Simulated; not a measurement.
# C5H11F2Ga: single points with varied inputs, part 2 of 2

Gaussian basis; the settings change from run to run. The steps go on from the part before.

## (7) r2SCAN/def2-mTZVPP

This run has charge +1, multiplicity 2, a point charge of -1.00 e beside it, relativity set to scalar, high accuracy, the search for lower states set to off.

in.yaml

```yaml
crystal:
  periodic: [false, false, false]
  atoms:
    - {symbol: C, position_ang: [-0.826037, -1.731906, 0.235876]}
    - {symbol: C, position_ang: [-0.102917, -0.385691, 0.193043]}
    - {symbol: C, position_ang: [1.404675, -0.618242, 0.239331]}
    - {symbol: C, position_ang: [-0.528352, 0.456645, 1.392419]}
    - {symbol: C, position_ang: [-0.483621, 0.324628, -1.109387]}
    - {symbol: Ga, position_ang: [0.345228, 2.068731, -1.373725]}
    - {symbol: F, position_ang: [0.115114, 3.056993, -2.799143]}
    - {symbol: F, position_ang: [1.417108, 2.889416, -0.255073]}
    - {symbol: H, position_ang: [-0.582210, -2.273864, 1.153566]}
    - {symbol: H, position_ang: [-1.910512, -1.596930, 0.203313]}
    - {symbol: H, position_ang: [-0.539049, -2.360001, -0.611803]}
    - {symbol: H, position_ang: [1.953548, 0.328734, 0.256528]}
    - {symbol: H, position_ang: [1.740696, -1.197558, -0.625628]}
    - {symbol: H, position_ang: [1.684049, -1.172271, 1.139016]}
    - {symbol: H, position_ang: [0.002460, 1.413480, 1.416058]}
    - {symbol: H, position_ang: [-1.603423, 0.657616, 1.370852]}
    - {symbol: H, position_ang: [-0.306386, -0.062677, 2.328107]}
    - {symbol: H, position_ang: [-0.214495, -0.280028, -1.982210]}
    - {symbol: H, position_ang: [-1.565848, 0.482926, -1.171132]}
basis:
  gaussian: {orbitals: def2-mTZVPP, point_charges: [{charge: -1.00, position_ang: [5.936, 0.324, -0.499]}]}
total_charge: 1
magnetization: {spin_polarized: true, initial_magnetization: 1}
hamiltonian: {xc: {name: r2SCAN}, pseudopotentials: {relativity: scalar}}
accuracy: high
scf: {lower_state_search: off}
output: {forces: true}
```

Run with:

```sh
$ dft run in.yaml --threads 4 --pin off --events-out ev --progress --plain --max-ram 66560MiB --backend cpu
```

The program printed:

```text
Functional definition: r2SCAN
  name "r2SCAN"
  cite "Furness, Kaplan, Ning, Perdew & Sun, J. Phys. Chem. Lett. 11, 8208 (2020) doi:10.1021/acs.jpclett.0c02405"
  cite "Furness, Kaplan, Ning, Perdew & Sun, J. Phys. Chem. Lett. 11, 9248 (2020) doi:10.1021/acs.jpclett.0c03077"
  parent r2scan
  parameter k0 = 0.174
  parameter k1 = 0.065
  parameter a1 = 4.9479
  exchange = r2scan_x(k0 = k0, k1 = k1, a1 = a1)
  correlation = r2scan_c
these checks for a lower state are left out or cut short: stability, starts, cluster_reference, orbital_swaps, neighbouring_geometries, increment
5180 factors; integrals over basis functions are off by at most 5.2e-8 eV
mean field evaluation 1: about -63556.8787 eV, gradient 8.6e1 eV
mean field evaluation 2: about -63394.9098 eV, gradient 1.8e2 eV
mean field evaluation 4: about -63581.8335 eV, gradient 3.4e1 eV
mean field evaluation 8: about -63586.1538 eV, gradient 2.2e0 eV
mean field evaluation 16: about -63586.1854 eV, gradient 2.6e-2 eV
mean field evaluation 32: about -63586.1854 eV, gradient 1.5e-6 eV
mean field -63586.18540107 eV, -2336.7492132249 hartree, gradient 6.2e-8 eV, S^2 0.753032; 0 other end points of the search recorded, 0 dependent functions left out
the calculation of the forces begins
reference -63586.18540413 eV, -2336.7492133373 hartree; 45, 44 occupied and 189, 190 virtual orbitals, 5180 factors
Total energy: -63586.18540413 eV, -2336.7492133373 hartree
Relativity: scalar
Atom 0 at    -0.826037    -1.731906     0.235876 Å, force    -1.245295    -2.117905    -0.584626 eV/Å
Atom 1 at    -0.102917    -0.385691     0.193043 Å, force     1.830017     3.905387    -0.048903 eV/Å
Atom 2 at     1.404675    -0.618242     0.239331 Å, force     0.006180    -1.348107    -0.025880 eV/Å
Atom 3 at    -0.528352     0.456645     1.392419 Å, force    -0.637998    -0.449342     0.354409 eV/Å
Atom 4 at    -0.483621     0.324628    -1.109387 Å, force    -1.095395    -2.423377     0.590000 eV/Å
Atom 5 at     0.345228     2.068731    -1.373725 Å, force     0.980360     1.458462    -0.409114 eV/Å
Atom 6 at     0.115114     3.056993    -2.799143 Å, force    -0.202084    -0.586859     0.386521 eV/Å
Atom 7 at     1.417108     2.889416    -0.255073 Å, force    -0.498017    -0.594728    -0.029839 eV/Å
Atom 8 at    -0.582210    -2.273864     1.153566 Å, force     0.338190     0.376396     0.106494 eV/Å
Atom 9 at    -1.910512    -1.596930     0.203313 Å, force     0.050943     0.236197    -0.028873 eV/Å
Atom 10 at    -0.539049    -2.360001    -0.611803 Å, force     0.080193     0.097405     0.013315 eV/Å
Atom 11 at     1.953548     0.328734     0.256528 Å, force     0.102556     0.284535     0.032374 eV/Å
Atom 12 at     1.740696    -1.197558    -0.625628 Å, force     0.219830     0.088180     0.027896 eV/Å
Atom 13 at     1.684049    -1.172271     1.139016 Å, force     0.070674     0.089020    -0.035897 eV/Å
Atom 14 at     0.002460     1.413480     1.416058 Å, force     0.156223     0.049772    -0.072390 eV/Å
Atom 15 at    -1.603423     0.657616     1.370852 Å, force    -0.037510     0.096533     0.065871 eV/Å
Atom 16 at    -0.306386    -0.062677     2.328107 Å, force     0.042551     0.041722    -0.033457 eV/Å
Atom 17 at    -0.214495    -0.280028    -1.982210 Å, force     0.357733     0.285139    -0.270938 eV/Å
Atom 18 at    -1.565848     0.482926    -1.171132 Å, force    -0.084987     0.542501    -0.041322 eV/Å
Dipole moment:    -0.174643    -1.310453     0.433475 e Å
Checks for a lower state left out: stability, starts, cluster_reference, orbital_swaps, neighbouring_geometries, increment
```

Run time: 36 s. Hardware: 4 threads of AMD EPYC 7R13, shared host; peak memory 1.4 GiB.

Largest force 4.313 eV/Å, ⟨S²⟩ 0.753.

## (8) B2PLYP/STO-3G

Options: high accuracy.

in.yaml: that of step 7 with these lines changed.

```diff
@@ -23,8 +23,4 @@
 basis:
-  gaussian: {orbitals: def2-mTZVPP, point_charges: [{charge: -1.00, position_ang: [5.936, 0.324, -0.499]}]}
-total_charge: 1
-magnetization: {spin_polarized: true, initial_magnetization: 1}
-hamiltonian: {xc: {name: r2SCAN}, pseudopotentials: {relativity: scalar}}
+  gaussian: {orbitals: STO-3G}
+hamiltonian: {xc: {name: B2PLYP}}
 accuracy: high
-scf: {lower_state_search: off}
-output: {forces: true}
```

Same command.

The program printed:

```text
Functional definition: B2PLYP
  name "B2PLYP"
  cite "Grimme, J. Chem. Phys. 124, 034108 (2006) doi:10.1063/1.2148954"
  cite "Becke, Phys. Rev. A 38, 3098 (1988) doi:10.1103/PhysRevA.38.3098"
  cite "Lee, Yang & Parr, Phys. Rev. B 37, 785 (1988) doi:10.1103/PhysRevB.37.785"
  parameter a = 0.53
  parameter c = 0.27
  exchange = (1 - a)*b88_x + a*exact_x
  correlation = (1 - c)*lyp_c + c*(mp2_os + mp2_ss)
1421 factors; integrals over basis functions are off by at most 4.6e-9 eV
mean field evaluation 1: about -62222.1514 eV, gradient 2.3e2 eV
mean field evaluation 2: about -62222.4680 eV, gradient 2.3e2 eV
mean field evaluation 4: about -62376.0176 eV, gradient 5.2e1 eV
mean field evaluation 8: about -62390.0824 eV, gradient 3.8e-1 eV
mean field evaluation 16: about -62390.0652 eV, gradient 1.8e-3 eV
mean field evaluation 32: about -62390.0652 eV, gradient 8.3e-8 eV
mean field evaluation 64: about -62370.0616 eV, gradient 3.7e1 eV
mean field evaluation 96: about -62390.0650 eV, gradient 1.4e-1 eV
mean field -62390.06523334 eV, -2292.7926078202 hartree, gradient 2.9e-8 eV, S^2 0.000000; 2 other end points of the search recorded, 0 dependent functions left out
16 core orbitals not correlated: weight in the atoms' cores, before any rotation towards them, 1.000 or more for the frozen orbitals, at most 0.000 for the correlated occupied ones
reference -62390.06526050 eV, -2292.7926088181 hartree; 29, 29 occupied and 19, 19 virtual orbitals, 1421 factors
second order -14.10733991 eV of doubles, -0.00000000 eV of singles
Total energy: -62393.87424227 eV, -2292.9325863166 hartree
```

It took 8.6 s on 4 threads of AMD EPYC 7R13, shared host; peak memory 0.39 GiB.

## (9) wB97X-V/aug-cc-pVDZ

This run has multiplicity 3, density fitting with def2-universal-jkfit, the search for lower states set to full.

in.yaml: that of step 8 with these lines changed.

```diff
@@ -23,4 +23,6 @@
 basis:
-  gaussian: {orbitals: STO-3G}
-hamiltonian: {xc: {name: B2PLYP}}
-accuracy: high
+  gaussian: {orbitals: aug-cc-pVDZ, fitting: {mean_field: def2-universal-jkfit}}
+magnetization: {spin_polarized: true, initial_magnetization: 2}
+hamiltonian: {xc: {name: wB97X-V}}
+scf: {lower_state_search: full}
+output: {forces: true}
```

Run with:

```sh
$ dft run in.yaml --threads 4 --pin off --events-out ev --progress --plain --max-ram 66560MiB --backend cuda --devices 0, --max-vram 37GiB
```

The program printed:

```text
Functional definition: wB97X-V
  name "wB97X-V"
  cite "Mardirossian & Head-Gordon, Phys. Chem. Chem. Phys. 16, 9904 (2014) doi:10.1039/C3CP54374A"
  cite "Becke, J. Chem. Phys. 107, 8554 (1997) doi:10.1063/1.475007"
  cite "Vydrov & Van Voorhis, J. Chem. Phys. 133, 244103 (2010) doi:10.1063/1.3521275"
  parameter omega = 0.3/bohr
  parameter cx = 0.167
  parameter cx1 = 0.603
  parameter cx2 = 1.194
  parameter css0 = 0.556
  parameter css1 = -0.257
  parameter cos0 = 1.219
  parameter cos1 = -1.850
  parameter b = 6.0
  parameter c = 0.01
  exchange = spin_sum(e_x_unif_sr(omega)*poly(b97_u_x, 1 - cx, cx1, cx2)) + cx*exact_x_sr(omega) + exact_x_lr(omega)
  correlation = spin_sum(e_c_pw_same_spin*poly(b97_u_same, css0, css1))
      + integral(e_c_pw_opposite_spin*poly(b97_u_opposite, cos0, cos1)) + vv10(b, c)
993 factors; integrals over basis functions are off by at most 2.3e-1 eV
993 factors; integrals over basis functions are off by at most 3.1e-3 eV
mean field evaluation 1: about -63154.7239 eV, gradient 4.9e1 eV
mean field evaluation 2: about -63154.7373 eV, gradient 4.9e1 eV
mean field evaluation 4: about -63165.0927 eV, gradient 7.9e0 eV
mean field evaluation 8: about -63165.3906 eV, gradient 3.3e-1 eV
mean field evaluation 16: about -63165.3952 eV, gradient 5.0e-3 eV
mean field evaluation 32: about -63165.3952 eV, gradient 1.5e-4 eV
mean field evaluation 64: about -63165.3909 eV, gradient 2.7e-1 eV
mean field evaluation 96: about -63116.3828 eV, gradient 9.7e1 eV
mean field evaluation 128: about -63165.3952 eV, gradient 7.3e-5 eV
mean field evaluation 160: about -63163.3666 eV, gradient 3.8e-3 eV
mean field evaluation 192: about -63165.3951 eV, gradient 3.2e-2 eV
mean field evaluation 224: about -63165.2540 eV, gradient 2.6e0 eV
mean field evaluation 256: about -63165.3952 eV, gradient 1.5e-5 eV
mean field -63165.39517062 eV, -2321.2854574775 hartree, gradient 9.7e-6 eV, S^2 2.006144; 8 other end points of the search recorded, 0 dependent functions left out
the calculation of the forces begins
reference -63165.39517167 eV, -2321.2854575164 hartree; 46, 44 occupied and 250, 252 virtual orbitals, 993 factors
Total energy: -63165.39517167 eV, -2321.2854575164 hartree
Atom 0 at    -0.826037    -1.731906     0.235876 Å, force    -0.643879    -0.353691    -0.755541 eV/Å
Atom 1 at    -0.102917    -0.385691     0.193043 Å, force     0.967463     1.533219     0.196155 eV/Å
Atom 2 at     1.404675    -0.618242     0.239331 Å, force     0.281990    -0.114516     0.000634 eV/Å
Atom 3 at    -0.528352     0.456645     1.392419 Å, force    -0.132671     0.110343     0.239758 eV/Å
Atom 4 at    -0.483621     0.324628    -1.109387 Å, force    -2.865683    -6.601573     1.404563 eV/Å
Atom 5 at     0.345228     2.068731    -1.373725 Å, force     1.431643     3.339431    -0.651782 eV/Å
Atom 6 at     0.115114     3.056993    -2.799143 Å, force    -0.616665     0.448159    -1.614115 eV/Å
Atom 7 at     1.417108     2.889416    -0.255073 Å, force     1.069787     0.313201     1.588062 eV/Å
Atom 8 at    -0.582210    -2.273864     1.153566 Å, force     0.244425     0.119842     0.298874 eV/Å
Atom 9 at    -1.910512    -1.596930     0.203313 Å, force    -0.232307    -0.000141     0.011061 eV/Å
Atom 10 at    -0.539049    -2.360001    -0.611803 Å, force     0.055308    -0.158571    -0.159317 eV/Å
Atom 11 at     1.953548     0.328734     0.256528 Å, force     0.082580     0.150749    -0.010310 eV/Å
Atom 12 at     1.740696    -1.197558    -0.625628 Å, force     0.094956    -0.108412    -0.193003 eV/Å
Atom 13 at     1.684049    -1.172271     1.139016 Å, force    -0.007094    -0.131720     0.223034 eV/Å
Atom 14 at     0.002460     1.413480     1.416058 Å, force     0.078638     0.157078    -0.008332 eV/Å
Atom 15 at    -1.603423     0.657616     1.370852 Å, force    -0.230080     0.072004    -0.000098 eV/Å
Atom 16 at    -0.306386    -0.062677     2.328107 Å, force     0.073796    -0.173333     0.175481 eV/Å
Atom 17 at    -0.214495    -0.280028    -1.982210 Å, force     0.732602     0.377292    -0.708656 eV/Å
Atom 18 at    -1.565848     0.482926    -1.171132 Å, force    -0.384810     1.020640    -0.036466 eV/Å
Dipole moment:    -0.486036    -1.447344     0.534474 e Å
```

Run time: 32 s. Hardware: 1 × H100 (card shared with other runs) with 4 threads of AMD EPYC 7R13, shared host; peak host memory 1.1 GiB.

Largest force 7.333 eV/Å, dipole 7.77 D, ⟨S²⟩ 2.006.

## (10) r2SCANh/pcseg-2

This run has charge +1, multiplicity 2, atoms shaken by 0.03 Å, D3(BJ) dispersion, high accuracy.

in.yaml

```yaml
crystal:
  periodic: [false, false, false]
  atoms:
    - {symbol: C, position_ang: [-0.828479, -1.761026, 0.215460]}
    - {symbol: C, position_ang: [-0.067427, -0.362928, 0.194031]}
    - {symbol: C, position_ang: [1.348516, -0.625832, 0.267523]}
    - {symbol: C, position_ang: [-0.523543, 0.413279, 1.372545]}
    - {symbol: C, position_ang: [-0.498623, 0.290743, -1.009973]}
    - {symbol: Ga, position_ang: [0.310580, 2.065475, -1.308816]}
    - {symbol: F, position_ang: [0.089459, 2.995396, -2.776756]}
    - {symbol: F, position_ang: [1.346726, 2.909018, -0.243091]}
    - {symbol: H, position_ang: [-0.581490, -2.323675, 1.153710]}
    - {symbol: H, position_ang: [-1.913328, -1.578606, 0.188896]}
    - {symbol: H, position_ang: [-0.516488, -2.328905, -0.606493]}
    - {symbol: H, position_ang: [1.958054, 0.334456, 0.220074]}
    - {symbol: H, position_ang: [1.784613, -1.202512, -0.669298]}
    - {symbol: H, position_ang: [1.692934, -1.176461, 1.127528]}
    - {symbol: H, position_ang: [0.001225, 1.414492, 1.360834]}
    - {symbol: H, position_ang: [-1.584152, 0.713044, 1.379611]}
    - {symbol: H, position_ang: [-0.393468, -0.089560, 2.310681]}
    - {symbol: H, position_ang: [-0.235097, -0.253305, -1.968050]}
    - {symbol: H, position_ang: [-1.557912, 0.502125, -1.167717]}
basis:
  gaussian: {orbitals: pcseg-2}
total_charge: 1
magnetization: {spin_polarized: true, initial_magnetization: 1}
hamiltonian: {xc: {name: r2SCANh}, dispersion: d3bj}
accuracy: high
output: {forces: true}
```

The command is unchanged.

The program printed:

```text
Warning: the engine holds no damping parameters fitted to this dispersion correction and functional, so the run takes those fitted to r2scanh beside the three-body term, which d3bj leaves out (hamiltonian.dispersion, under Limitations)
Functional definition: r2SCANh
  name "r2SCANh"
  cite "Bursch, Neugebauer, Ehlert & Grimme, J. Chem. Phys. 156, 134105 (2022) doi:10.1063/5.0086040"
  cite "Furness, Kaplan, Ning, Perdew & Sun, J. Phys. Chem. Lett. 11, 8208 (2020) doi:10.1021/acs.jpclett.0c02405"
  cite "Furness, Kaplan, Ning, Perdew & Sun, J. Phys. Chem. Lett. 11, 9248 (2020) doi:10.1021/acs.jpclett.0c03077"
  parent r2scan
  parameter a = 0.1
  parameter k0 = 0.174
  parameter k1 = 0.065
  parameter a1 = 4.9479
  exchange = (1 - a)*r2scan_x(k0 = k0, k1 = k1, a1 = a1) + a*exact_x
  correlation = r2scan_c
7514 factors; integrals over basis functions are off by at most 3.8e-8 eV
mean field evaluation 1: about -63137.4120 eV, gradient 8.5e1 eV
mean field evaluation 2: about -63013.5581 eV, gradient 1.7e2 eV
mean field evaluation 4: about -63164.1717 eV, gradient 2.9e1 eV
mean field evaluation 8: about -63167.1955 eV, gradient 9.2e-1 eV
mean field evaluation 16: about -63167.2907 eV, gradient 1.2e-2 eV
mean field evaluation 32: about -63167.2907 eV, gradient 6.7e-7 eV
mean field -63167.29074449 eV, -2321.3551185324 hartree, gradient 5.8e-8 eV, S^2 0.754116; 1 other end points of the search recorded, 0 dependent functions left out
the calculation of the forces begins
reference -63167.29074934 eV, -2321.3551187107 hartree; 45, 44 occupied and 362, 363 virtual orbitals, 7514 factors
Total energy: -63167.44126280 eV, -2321.3606499785 hartree
Atom 0 at    -0.828479    -1.761026     0.215460 Å, force    -1.846960    -1.027080     1.434916 eV/Å
Atom 1 at    -0.067427    -0.362928     0.194031 Å, force    -0.374470     1.572302     0.933937 eV/Å
Atom 2 at     1.348516    -0.625832     0.267523 Å, force     4.281128    -0.799353    -2.559951 eV/Å
Atom 3 at    -0.523543     0.413279     1.372545 Å, force    -1.091404     2.038768     1.217157 eV/Å
Atom 4 at    -0.498623     0.290743    -1.009973 Å, force    -0.924811    -1.626487    -3.201969 eV/Å
Atom 5 at     0.310580     2.065475    -1.308816 Å, force     0.214448     1.450547    -1.430977 eV/Å
Atom 6 at     0.089459     2.995396    -2.776756 Å, force    -0.146735    -0.893837     0.770169 eV/Å
Atom 7 at     1.346726     2.909018    -0.243091 Å, force     0.111421    -0.281819     0.534863 eV/Å
Atom 8 at    -0.581490    -2.323675     1.153710 Å, force     0.118217     0.996257    -0.627551 eV/Å
Atom 9 at    -1.913328    -1.578606     0.188896 Å, force     0.497206    -0.073039    -0.058529 eV/Å
Atom 10 at    -0.516488    -2.328905    -0.606493 Å, force     0.388704    -0.708951    -1.267525 eV/Å
Atom 11 at     1.958054     0.334456     0.220074 Å, force    -0.753283    -0.860881     0.360309 eV/Å
Atom 12 at     1.784613    -1.202512    -0.669298 Å, force    -1.049248     0.925042     1.725138 eV/Å
Atom 13 at     1.692934    -1.176461     1.127528 Å, force    -0.168722    -0.042110     0.376333 eV/Å
Atom 14 at     0.001225     1.414492     1.360834 Å, force    -0.107231    -1.091571     0.399320 eV/Å
Atom 15 at    -1.584152     0.713044     1.379611 Å, force     0.180208    -0.395917    -0.399693 eV/Å
Atom 16 at    -0.393468    -0.089560     2.310681 Å, force     0.544347    -0.136785     0.418258 eV/Å
Atom 17 at    -0.235097    -0.253305    -1.968050 Å, force     0.311479     0.682449     0.782499 eV/Å
Atom 18 at    -1.557912     0.502125    -1.167717 Å, force    -0.184291     0.272464     0.593295 eV/Å
Dipole moment:    -0.529340    -1.498900     0.527957 e Å
```

It took 25 s on 1 × H100 (card shared with other runs) with 4 threads of AMD EPYC 7R13, shared host; peak host memory 2.1 GiB.

Largest force 5.052 eV/Å, ⟨S²⟩ 0.754.

## (11) All runs side by side

```csv
level,charge,multiplicity,geometry,functions,energy (eV),time
HSE06/cc-pVDZ,0,1,relaxed,180,-63159.977,6 s
PBEsol/cc-pVDZ,0,1,relaxed,180,-63079.261,12 s
BLYP/x2c-TZVPPall,0,1,relaxed,419,-63708.221,4.2 s
B3LYP/6-31G,0,1,scaled,114,-63165.896,3.7 s
BHLYP/aug-cc-pVDZ,1,2,relaxed,296,-63162.655,9.5 s
r2SCAN/def2-mTZVPP,1,2,"relaxed, point charge",234,-63586.185,36 s
B2PLYP/STO-3G,0,1,relaxed,64,-62393.874,8.6 s
wB97X-V/aug-cc-pVDZ,0,3,relaxed,296,-63165.395,32 s
r2SCANh/pcseg-2,1,2,shaken,407,-63167.441,25 s
```

## (12) Summary of results

What follows sums up all 2 parts.

| quantity | value |
| --- | --- |
| runs | 9 |
| quickest | B3LYP/6-31G, 3.7 s |
| slowest | r2SCAN/def2-mTZVPP, 36 s |
| spread of total energies, same state and geometry | 1314.3 eV |

Run time spans a factor of 10, from B3LYP/6-31G to r2SCAN/def2-mTZVPP. The jobs differ in tasks and options as well as level. The totals spread over 1314 eV; they can't be compared across methods or bases. Some of these runs are scalar-relativistic and others not, which shifts the totals of all-electron atoms past neon by eV; core potentials, where a basis has them, take the core out of the total altogether. At the PBE0-D4/def2-TZVP geometry and in the same state, runs without warnings or point charges leave forces up to 0.46 eV/Å (HSE06/cc-pVDZ), against 6.7 eV/Å where the atoms were moved.
